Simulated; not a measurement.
# ZrF (doublet): PBE, r2SCAN, PBE0, B3LYP, wB97M-V, B2PLYP, RPA-PBE over vertical spin and charge gaps, def2-TZVPP

How well do these functionals follow the top wave-function level for ZrF (doublet) over vertical spin and charge gaps?

Program: an electronic-structure code, Gaussian basis. Level of theory: def2-TZVPP, all electrons in the functionals, frozen cores in the correlation of double hybrids and RPA. These are calculated values, not measurements.

To be run: PBE, r2SCAN, PBE0, B3LYP, wB97M-V, B2PLYP, RPA-PBE, at charge 0, doublet; charge 0, quartet; charge 1, singlet; charge 1, triplet.

13 further runs of the same task are left out: 8 for a known fault of the program, 5 set aside as unsound or not needed.

## (1) What is computed

The geometry is a PBE0/def2-TZVP stationary point (not a proven minimum). No spin-orbit coupling is included. Elements past krypton take def2 core potentials.

2 atoms, charge 0, spin multiplicity 2.

Atoms are counted from 1 here; the program's logs count them from 0.

Bond lengths: Zr1–F2 1.857 Å.

Coordinates:

```
Zr    0.0000    0.0000    0.0000
F     0.0000    0.0000    1.8572
```

No dispersion term is added; wB97M-V holds VV10 nonlocal correlation. B3LYP takes the VWN-RPA correlation.

The geometry shown and the zero of energy belong to the point charge 0, doublet. The yardstick, UCCSD(T), and other wave-function levels (R restricted, U unrestricted, valence and pair active spaces) come from earlier runs.

## (2) PBE, charge 0, doublet

The input, in.yaml:

```yaml
crystal:
  periodic: [false, false, false]
  atoms:
    - {symbol: Zr, position_ang: [0.000000, 0.000000, 0.000000]}
    - {symbol: F, position_ang: [0.000000, 0.000000, 1.857200]}
basis:
  gaussian: {orbitals: def2-TZVPP}
magnetization: {spin_polarized: true, initial_magnetization: 1}
hamiltonian: {xc: {name: PBE}}
output: {orbitals: {seedname: orbitals}}
```

On the command line:

```sh
$ dft run in.yaml --threads 1 --pin off --events-out ev --progress --plain --max-ram 3968MiB --backend cpu
```

What it wrote, cut to the lines that bear on the results:

```text
Functional definition: PBE
  name "PBE"
  cite "Perdew, Burke & Ernzerhof, Phys. Rev. Lett. 77, 3865 (1996) doi:10.1103/PhysRevLett.77.3865"
  parent pbe
[...]
468 factors; their error is unknown
[...]
mean field -3995.23586015 eV, -146.8222097924 hartree, gradient 7.1e-6 eV, S^2 1.240665; 21 other end points of the search recorded, 0 dependent functions left out
reference -3995.23589756 eV, -146.8222111672 hartree; 11, 10 occupied and 76, 77 virtual orbitals, 468 factors
Total energy: -3995.23589756 eV, -146.8222111672 hartree
```

Run time: 28 s. Hardware: 1 thread of AMD EPYC 7R13, shared host.

From the report: ⟨S²⟩ of the determinant 1.241 (pure doublet: 0.75).

## (3) PBE, charge 0, quartet

Changes to in.yaml since step 2:

```diff
@@ -7,3 +7,3 @@
   gaussian: {orbitals: def2-TZVPP}
-magnetization: {spin_polarized: true, initial_magnetization: 1}
+magnetization: {spin_polarized: true, initial_magnetization: 3}
 hamiltonian: {xc: {name: PBE}}
```

Launched as before.

What it wrote, cut to the lines that bear on the results:

```text
Functional definition: PBE
  name "PBE"
  cite "Perdew, Burke & Ernzerhof, Phys. Rev. Lett. 77, 3865 (1996) doi:10.1103/PhysRevLett.77.3865"
  parent pbe
[...]
468 factors; their error is unknown
[...]
mean field -3995.19887091 eV, -146.8208504629 hartree, gradient 6.1e-6 eV, S^2 3.753074; 20 other end points of the search recorded, 0 dependent functions left out
reference -3995.19891580 eV, -146.8208521124 hartree; 12, 9 occupied and 75, 78 virtual orbitals, 468 factors
Total energy: -3995.19891580 eV, -146.8208521124 hartree
```

It took 16 s on 1 thread of AMD EPYC 7R13, shared host.

From the report: ⟨S²⟩ of the determinant 3.753 (pure quartet: 3.75).

From charge 0, doublet: +0.037 eV.

## (4) PBE, charge 1, singlet

Changes to in.yaml since step 3:

```diff
@@ -7,3 +7,4 @@
   gaussian: {orbitals: def2-TZVPP}
-magnetization: {spin_polarized: true, initial_magnetization: 3}
+total_charge: 1
+magnetization: {spin_polarized: true, initial_magnetization: 0}
 hamiltonian: {xc: {name: PBE}}
```

Same command.

What it wrote, cut to the lines that bear on the results:

```text
Functional definition: PBE
  name "PBE"
  cite "Perdew, Burke & Ernzerhof, Phys. Rev. Lett. 77, 3865 (1996) doi:10.1103/PhysRevLett.77.3865"
  parent pbe
[...]
468 factors; their error is unknown
[...]
mean field -3988.32173262 eV, -146.5681202922 hartree, gradient 2.2e-5 eV, S^2 0.997439; 16 other end points of the search recorded, 0 dependent functions left out
reference -3988.32176906 eV, -146.5681216315 hartree; 10, 10 occupied and 77, 77 virtual orbitals, 468 factors
Total energy: -3988.32176906 eV, -146.5681216315 hartree
```

Wall time 16 s (1 thread of AMD EPYC 7R13, shared host).

From the report: ⟨S²⟩ of the determinant 0.997 (pure singlet: 0.00). The determinant is far from a pure spin state, so its energy mixes those of several spin states (harmless only where they are near-degenerate, as at dissociation).

From charge 0, doublet: +6.914 eV.

## (5) PBE, charge 1, triplet

Changes to in.yaml since step 4:

```diff
@@ -8,3 +8,3 @@
 total_charge: 1
-magnetization: {spin_polarized: true, initial_magnetization: 0}
+magnetization: {spin_polarized: true, initial_magnetization: 2}
 hamiltonian: {xc: {name: PBE}}
```

The command is unchanged.

What it wrote, cut to the lines that bear on the results:

```text
Functional definition: PBE
  name "PBE"
  cite "Perdew, Burke & Ernzerhof, Phys. Rev. Lett. 77, 3865 (1996) doi:10.1103/PhysRevLett.77.3865"
  parent pbe
[...]
468 factors; their error is unknown
[...]
mean field -3988.51494164 eV, -146.5752205927 hartree, gradient 4.1e-6 eV, S^2 2.002599; 13 other end points of the search recorded, 0 dependent functions left out
reference -3988.51498031 eV, -146.5752220139 hartree; 11, 9 occupied and 76, 78 virtual orbitals, 468 factors
Total energy: -3988.51498031 eV, -146.5752220139 hartree
```

It took 19 s on 1 thread of AMD EPYC 7R13, shared host.

From the report: ⟨S²⟩ of the determinant 2.003 (pure triplet: 2.00).

From charge 0, doublet: +6.721 eV.

## (6) r2SCAN, charge 0, doublet

The input, in.yaml:

```yaml
crystal:
  periodic: [false, false, false]
  atoms:
    - {symbol: Zr, position_ang: [0.000000, 0.000000, 0.000000]}
    - {symbol: F, position_ang: [0.000000, 0.000000, 1.857200]}
basis:
  gaussian: {orbitals: def2-TZVPP}
magnetization: {spin_polarized: true, initial_magnetization: 1}
hamiltonian: {xc: {name: r2SCAN}}
output: {forces: true}
```

Launched as before.

What it wrote, cut to the lines that bear on the results:

```text
Functional definition: r2SCAN
  name "r2SCAN"
  cite "Furness, Kaplan, Ning, Perdew & Sun, J. Phys. Chem. Lett. 11, 8208 (2020) doi:10.1021/acs.jpclett.0c02405"
  cite "Furness, Kaplan, Ning, Perdew & Sun, J. Phys. Chem. Lett. 11, 9248 (2020) doi:10.1021/acs.jpclett.0c03077"
  parent r2scan
[...]
468 factors; their error is unknown
[...]
mean field -3996.97048648 eV, -146.8859561342 hartree, gradient 6.3e-6 eV, S^2 1.424383; 22 other end points of the search recorded, 0 dependent functions left out
[...]
reference -3996.97051404 eV, -146.8859571470 hartree; 11, 10 occupied and 76, 77 virtual orbitals, 468 factors
Total energy: -3996.97051404 eV, -146.8859571470 hartree
Atom 0 at     0.000000     0.000000     0.000000 Å, force    -0.000000    -0.000000    -0.157700 eV/Å
Atom 1 at     0.000000     0.000000     1.857200 Å, force     0.000000     0.000000     0.157700 eV/Å
Dipole moment:     0.000000     0.000000    -0.455298 e Å
```

Wall time 81 s (1 thread of AMD EPYC 7R13, shared host).

From the report: ⟨S²⟩ of the determinant 1.424 (pure doublet: 0.75). The determinant is far from a pure spin state, so its energy mixes those of several spin states (harmless only where they are near-degenerate, as at dissociation).

## (7) r2SCAN, charge 0, quartet

Changes to in.yaml since step 6:

```diff
@@ -7,3 +7,3 @@
   gaussian: {orbitals: def2-TZVPP}
-magnetization: {spin_polarized: true, initial_magnetization: 1}
+magnetization: {spin_polarized: true, initial_magnetization: 3}
 hamiltonian: {xc: {name: r2SCAN}}
```

The command is unchanged.

What it wrote, cut to the lines that bear on the results:

```text
Functional definition: r2SCAN
  name "r2SCAN"
  cite "Furness, Kaplan, Ning, Perdew & Sun, J. Phys. Chem. Lett. 11, 8208 (2020) doi:10.1021/acs.jpclett.0c02405"
  cite "Furness, Kaplan, Ning, Perdew & Sun, J. Phys. Chem. Lett. 11, 9248 (2020) doi:10.1021/acs.jpclett.0c03077"
  parent r2scan
[...]
468 factors; their error is unknown
[...]
mean field -3997.00748418 eV, -146.8873157746 hartree, gradient 2.0e-5 eV, S^2 3.754562; 16 other end points of the search recorded, 0 dependent functions left out
[...]
reference -3997.00750893 eV, -146.8873166840 hartree; 12, 9 occupied and 75, 78 virtual orbitals, 468 factors
Total energy: -3997.00750893 eV, -146.8873166840 hartree
Atom 0 at     0.000000     0.000000     0.000000 Å, force    -0.000000    -0.000001    -0.998747 eV/Å
Atom 1 at     0.000000     0.000000     1.857200 Å, force     0.000000     0.000001     0.998747 eV/Å
Dipole moment:     0.000024     0.000048    -0.580326 e Å
```

Run time: 29 s. Hardware: 1 thread of AMD EPYC 7R13, shared host; peak memory 0.25 GiB.

From the report: ⟨S²⟩ of the determinant 3.755 (pure quartet: 3.75).

From charge 0, doublet: -0.037 eV.

## (8) r2SCAN, charge 1, singlet

Changes to in.yaml since step 7:

```diff
@@ -7,3 +7,4 @@
   gaussian: {orbitals: def2-TZVPP}
-magnetization: {spin_polarized: true, initial_magnetization: 3}
+total_charge: 1
+magnetization: {spin_polarized: true, initial_magnetization: 0}
 hamiltonian: {xc: {name: r2SCAN}}
```

Launched as before.

What it wrote, cut to the lines that bear on the results:

```text
Functional definition: r2SCAN
  name "r2SCAN"
  cite "Furness, Kaplan, Ning, Perdew & Sun, J. Phys. Chem. Lett. 11, 8208 (2020) doi:10.1021/acs.jpclett.0c02405"
  cite "Furness, Kaplan, Ning, Perdew & Sun, J. Phys. Chem. Lett. 11, 9248 (2020) doi:10.1021/acs.jpclett.0c03077"
  parent r2scan
[...]
468 factors; their error is unknown
[...]
mean field -3990.11867687 eV, -146.6341567753 hartree, gradient 1.3e-5 eV, S^2 0.995605; 12 other end points of the search recorded, 0 dependent functions left out
[...]
reference -3990.11868915 eV, -146.6341572267 hartree; 10, 10 occupied and 77, 77 virtual orbitals, 468 factors
Total energy: -3990.11868915 eV, -146.6341572267 hartree
Atom 0 at     0.000000     0.000000     0.000000 Å, force    -0.000000    -0.000000     1.083733 eV/Å
Atom 1 at     0.000000     0.000000     1.857200 Å, force     0.000000     0.000000    -1.083733 eV/Å
Dipole moment:     0.000000     0.000000    -1.025896 e Å
```

Wall time 40 s (1 thread of AMD EPYC 7R13, shared host); peak memory 0.25 GiB.

From the report: ⟨S²⟩ of the determinant 0.996 (pure singlet: 0.00). The determinant is far from a pure spin state, so its energy mixes those of several spin states (harmless only where they are near-degenerate, as at dissociation).

From charge 0, doublet: +6.852 eV.

## (9) r2SCAN, charge 1, triplet

Changes to in.yaml since step 8:

```diff
@@ -8,3 +8,3 @@
 total_charge: 1
-magnetization: {spin_polarized: true, initial_magnetization: 0}
+magnetization: {spin_polarized: true, initial_magnetization: 2}
 hamiltonian: {xc: {name: r2SCAN}}
```

The command is unchanged.

What it wrote, cut to the lines that bear on the results:

```text
Functional definition: r2SCAN
  name "r2SCAN"
  cite "Furness, Kaplan, Ning, Perdew & Sun, J. Phys. Chem. Lett. 11, 8208 (2020) doi:10.1021/acs.jpclett.0c02405"
  cite "Furness, Kaplan, Ning, Perdew & Sun, J. Phys. Chem. Lett. 11, 9248 (2020) doi:10.1021/acs.jpclett.0c03077"
  parent r2scan
[...]
468 factors; their error is unknown
[...]
mean field -3990.34440438 eV, -146.6424521083 hartree, gradient 2.8e-6 eV, S^2 2.004257; 21 other end points of the search recorded, 0 dependent functions left out
[...]
reference -3990.34441730 eV, -146.6424525832 hartree; 11, 9 occupied and 76, 78 virtual orbitals, 468 factors
Total energy: -3990.34441730 eV, -146.6424525832 hartree
Atom 0 at     0.000000     0.000000     0.000000 Å, force    -0.000000    -0.000000     1.086798 eV/Å
Atom 1 at     0.000000     0.000000     1.857200 Å, force     0.000000     0.000000    -1.086798 eV/Å
Dipole moment:     0.000000     0.000000    -1.012372 e Å
```

Wall time 52 s (1 thread of AMD EPYC 7R13, shared host).

From the report: ⟨S²⟩ of the determinant 2.004 (pure triplet: 2.00).

From charge 0, doublet: +6.626 eV.

## (10) PBE0, charge 0, doublet

The input, in.yaml:

```yaml
crystal:
  periodic: [false, false, false]
  atoms:
    - {symbol: Zr, position_ang: [0.000000, 0.000000, 0.000000]}
    - {symbol: F, position_ang: [0.000000, 0.000000, 1.857200]}
basis:
  gaussian: {orbitals: def2-TZVPP}
magnetization: {spin_polarized: true, initial_magnetization: 1}
hamiltonian: {xc: {name: PBE0}}
output: {forces: true, orbitals: {seedname: orbitals}}
```

Same command.

What it wrote, cut to the lines that bear on the results:

```text
Functional definition: PBE0
  name "PBE0"
  cite "Adamo & Barone, J. Chem. Phys. 110, 6158 (1999) doi:10.1063/1.478522"
  cite "Perdew, Burke & Ernzerhof, Phys. Rev. Lett. 77, 3865 (1996) doi:10.1103/PhysRevLett.77.3865"
  parent pbe
[...]
546 factors; their error is unknown
[...]
mean field -3994.48615025 eV, -146.7946584617 hartree, gradient 2.8e-6 eV, S^2 1.220136; 7 other end points of the search recorded, 0 dependent functions left out
[...]
reference -3994.48617824 eV, -146.7946594903 hartree; 11, 10 occupied and 76, 77 virtual orbitals, 546 factors
Total energy: -3994.48617824 eV, -146.7946594903 hartree
Atom 0 at     0.000000     0.000000     0.000000 Å, force    -0.000000    -0.000000     0.098686 eV/Å
Atom 1 at     0.000000     0.000000     1.857200 Å, force     0.000000     0.000000    -0.098686 eV/Å
Dipole moment:     0.000000     0.000000    -0.400883 e Å
```

Wall time 9.5 s (1 thread of AMD EPYC 7R13, shared host).

From the report: ⟨S²⟩ of the determinant 1.220 (pure doublet: 0.75).

## (11) PBE0, charge 0, quartet

Changes to in.yaml since step 10:

```diff
@@ -7,3 +7,3 @@
   gaussian: {orbitals: def2-TZVPP}
-magnetization: {spin_polarized: true, initial_magnetization: 1}
+magnetization: {spin_polarized: true, initial_magnetization: 3}
 hamiltonian: {xc: {name: PBE0}}
```

The command is unchanged.

What it wrote, cut to the lines that bear on the results:

```text
Functional definition: PBE0
  name "PBE0"
  cite "Adamo & Barone, J. Chem. Phys. 110, 6158 (1999) doi:10.1063/1.478522"
  cite "Perdew, Burke & Ernzerhof, Phys. Rev. Lett. 77, 3865 (1996) doi:10.1103/PhysRevLett.77.3865"
  parent pbe
[...]
546 factors; their error is unknown
[...]
mean field -3994.52655725 eV, -146.7961433917 hartree, gradient 9.8e-6 eV, S^2 3.753027; 9 other end points of the search recorded, 0 dependent functions left out
[...]
reference -3994.52659111 eV, -146.7961446359 hartree; 12, 9 occupied and 75, 78 virtual orbitals, 546 factors
Total energy: -3994.52659111 eV, -146.7961446359 hartree
Atom 0 at     0.000000     0.000000     0.000000 Å, force     0.000001    -0.000003    -0.721795 eV/Å
Atom 1 at     0.000000     0.000000     1.857200 Å, force    -0.000001     0.000003     0.721795 eV/Å
Dipole moment:     0.000001    -0.000001    -0.583917 e Å
```

Wall time 8.5 s (1 thread of AMD EPYC 7R13, shared host).

From the report: ⟨S²⟩ of the determinant 3.753 (pure quartet: 3.75).

From charge 0, doublet: -0.040 eV.

Orbitals, density, ELF and potential are computed afterwards from the orbital file.

Frontier orbitals at PBE0/def2-TZVPP (alpha spin), with the share of their density that lies nearest to each atom:

```
orbital  energy (eV)   lies on
   HOMO        -4.37  Zr1 97 %
   LUMO        -1.56  Zr1 96 %
```

ELF in a plane through or near 2 of the atoms.

Ten even steps from ' ' (0.00) to '@' (0.86):
```
      ..::==++****++++--::..                            
    ..::++**########**==--..                            
  ..--==**##%%%%%%##**==--..                            
  ::==++**########**++--::..                            
  ::==++**********++==::..        ....                  
..::--================::..    ..::----::....            
..::::::....::::==****==::  ..==++****++--::..          
......      ::==##@@@@%%**::::##%%@@@@%%**==::          
....      ..==##@@%%##@@%%====%%@@%%@@@@##**--..        
..        ..**@@@@==  **@@**++@@##--##@@%%**--..        
..        ..##@@@@==  **@@**++@@##--##@@%%##--..        
....      ..==##@@%%##@@@@++==%%@@@@@@@@##**--..        
....        ..::**%%@@@@##--::##%%@@@@%%++==::          
  ..            ::++****==....==++****++--::..          
  ....          ..::----::..  ..::----::....            
    ..............::::::::..                            
    ..............::--::::..                            
        ........::::--::::..                            
          ......::::::::::..                            
            ..............                              
```
The map spans 7.1 Å across and 5.2 Å up, centred on the molecule. Atoms in the plane (x, y in Å): Zr1 (-0.9, 0.0), F2 (0.9, 0.0).

On the surface of density 0.002 e/bohr³ the electrostatic potential runs from -1.27 V near F2 to 4.24 V near Zr1.

The spin density lies nearest to Zr1 95 %.

## (12) PBE0, charge 1, singlet

Changes to in.yaml since step 11:

```diff
@@ -7,3 +7,4 @@
   gaussian: {orbitals: def2-TZVPP}
-magnetization: {spin_polarized: true, initial_magnetization: 3}
+total_charge: 1
+magnetization: {spin_polarized: true, initial_magnetization: 0}
 hamiltonian: {xc: {name: PBE0}}
```

Same command.

What it wrote, cut to the lines that bear on the results:

```text
Functional definition: PBE0
  name "PBE0"
  cite "Adamo & Barone, J. Chem. Phys. 110, 6158 (1999) doi:10.1063/1.478522"
  cite "Perdew, Burke & Ernzerhof, Phys. Rev. Lett. 77, 3865 (1996) doi:10.1103/PhysRevLett.77.3865"
  parent pbe
[...]
546 factors; their error is unknown
[...]
mean field -3987.61538369 eV, -146.5421624478 hartree, gradient 4.9e-6 eV, S^2 0.984501; 11 other end points of the search recorded, 0 dependent functions left out
[...]
reference -3987.61541014 eV, -146.5421634198 hartree; 10, 10 occupied and 77, 77 virtual orbitals, 546 factors
Total energy: -3987.61541014 eV, -146.5421634198 hartree
Atom 0 at     0.000000     0.000000     0.000000 Å, force    -0.000000    -0.000000     1.182195 eV/Å
Atom 1 at     0.000000     0.000000     1.857200 Å, force     0.000000     0.000000    -1.182195 eV/Å
Dipole moment:     0.000000     0.000000    -1.074770 e Å
```

Wall time 17 s (1 thread of AMD EPYC 7R13, shared host).

From the report: ⟨S²⟩ of the determinant 0.985 (pure singlet: 0.00). The determinant is far from a pure spin state, so its energy mixes those of several spin states (harmless only where they are near-degenerate, as at dissociation).

From charge 0, doublet: +6.871 eV.

## (13) PBE0, charge 1, triplet

Changes to in.yaml since step 12:

```diff
@@ -8,3 +8,3 @@
 total_charge: 1
-magnetization: {spin_polarized: true, initial_magnetization: 0}
+magnetization: {spin_polarized: true, initial_magnetization: 2}
 hamiltonian: {xc: {name: PBE0}}
```

Launched as before.

What it wrote, cut to the lines that bear on the results:

```text
Functional definition: PBE0
  name "PBE0"
  cite "Adamo & Barone, J. Chem. Phys. 110, 6158 (1999) doi:10.1063/1.478522"
  cite "Perdew, Burke & Ernzerhof, Phys. Rev. Lett. 77, 3865 (1996) doi:10.1103/PhysRevLett.77.3865"
  parent pbe
[...]
546 factors; their error is unknown
[...]
mean field -3987.84268910 eV, -146.5505157674 hartree, gradient 7.2e-8 eV, S^2 2.002781; 9 other end points of the search recorded, 0 dependent functions left out
[...]
reference -3987.84271741 eV, -146.5505168078 hartree; 11, 9 occupied and 76, 78 virtual orbitals, 546 factors
Total energy: -3987.84271741 eV, -146.5505168078 hartree
Atom 0 at     0.000000     0.000000     0.000000 Å, force    -0.000000    -0.000000     1.286063 eV/Å
Atom 1 at     0.000000     0.000000     1.857200 Å, force     0.000000     0.000000    -1.286063 eV/Å
Dipole moment:     0.000000     0.000000    -1.043697 e Å
```

It took 23 s on 1 thread of AMD EPYC 7R13, shared host.

From the report: ⟨S²⟩ of the determinant 2.003 (pure triplet: 2.00).

From charge 0, doublet: +6.643 eV.

## (14) B3LYP, charge 0, doublet

The input, in.yaml:

```yaml
crystal:
  periodic: [false, false, false]
  atoms:
    - {symbol: Zr, position_ang: [0.000000, 0.000000, 0.000000]}
    - {symbol: F, position_ang: [0.000000, 0.000000, 1.857200]}
basis:
  gaussian: {orbitals: def2-TZVPP}
magnetization: {spin_polarized: true, initial_magnetization: 1}
hamiltonian: {xc: {name: B3LYP}}
```

The command is unchanged.

What it wrote, cut to the lines that bear on the results:

```text
Functional definition: B3LYP
  name "B3LYP"
  cite "Stephens, Devlin, Chabalowski & Frisch, J. Phys. Chem. 98, 11623 (1994) doi:10.1021/j100096a001"
  cite "Becke, Phys. Rev. A 38, 3098 (1988) doi:10.1103/PhysRevA.38.3098"
  cite "Lee, Yang & Parr, Phys. Rev. B 37, 785 (1988) doi:10.1103/PhysRevB.37.785"
  cite "Vosko, Wilk & Nusair, Can. J. Phys. 58, 1200 (1980) doi:10.1139/p80-159"
[...]
502 factors; their error is unknown
[...]
mean field -3998.02987306 eV, -146.9248878731 hartree, gradient 8.9e-6 eV, S^2 1.015776; 7 other end points of the search recorded, 0 dependent functions left out
reference -3998.03005627 eV, -146.9248946057 hartree; 11, 10 occupied and 76, 77 virtual orbitals, 502 factors
Total energy: -3998.03005627 eV, -146.9248946057 hartree
```

It took 8.5 s on 1 thread of AMD EPYC 7R13, shared host.

From the report: ⟨S²⟩ of the determinant 1.016 (pure doublet: 0.75).

## (15) B3LYP, charge 0, quartet

Changes to in.yaml since step 14:

```diff
@@ -7,3 +7,3 @@
   gaussian: {orbitals: def2-TZVPP}
-magnetization: {spin_polarized: true, initial_magnetization: 1}
+magnetization: {spin_polarized: true, initial_magnetization: 3}
 hamiltonian: {xc: {name: B3LYP}}
```

Same command.

What it wrote, cut to the lines that bear on the results:

```text
Functional definition: B3LYP
  name "B3LYP"
  cite "Stephens, Devlin, Chabalowski & Frisch, J. Phys. Chem. 98, 11623 (1994) doi:10.1021/j100096a001"
  cite "Becke, Phys. Rev. A 38, 3098 (1988) doi:10.1103/PhysRevA.38.3098"
  cite "Lee, Yang & Parr, Phys. Rev. B 37, 785 (1988) doi:10.1103/PhysRevB.37.785"
  cite "Vosko, Wilk & Nusair, Can. J. Phys. 58, 1200 (1980) doi:10.1139/p80-159"
[...]
502 factors; their error is unknown
[...]
mean field -3997.82922889 eV, -146.9175143357 hartree, gradient 4.0e-6 eV, S^2 3.751716; 9 other end points of the search recorded, 0 dependent functions left out
reference -3997.82942091 eV, -146.9175213925 hartree; 12, 9 occupied and 75, 78 virtual orbitals, 502 factors
Total energy: -3997.82942091 eV, -146.9175213925 hartree
```

Wall time 9.5 s (1 thread of AMD EPYC 7R13, shared host).

From the report: ⟨S²⟩ of the determinant 3.752 (pure quartet: 3.75).

From charge 0, doublet: +0.201 eV.

[end of part 1 of 3]
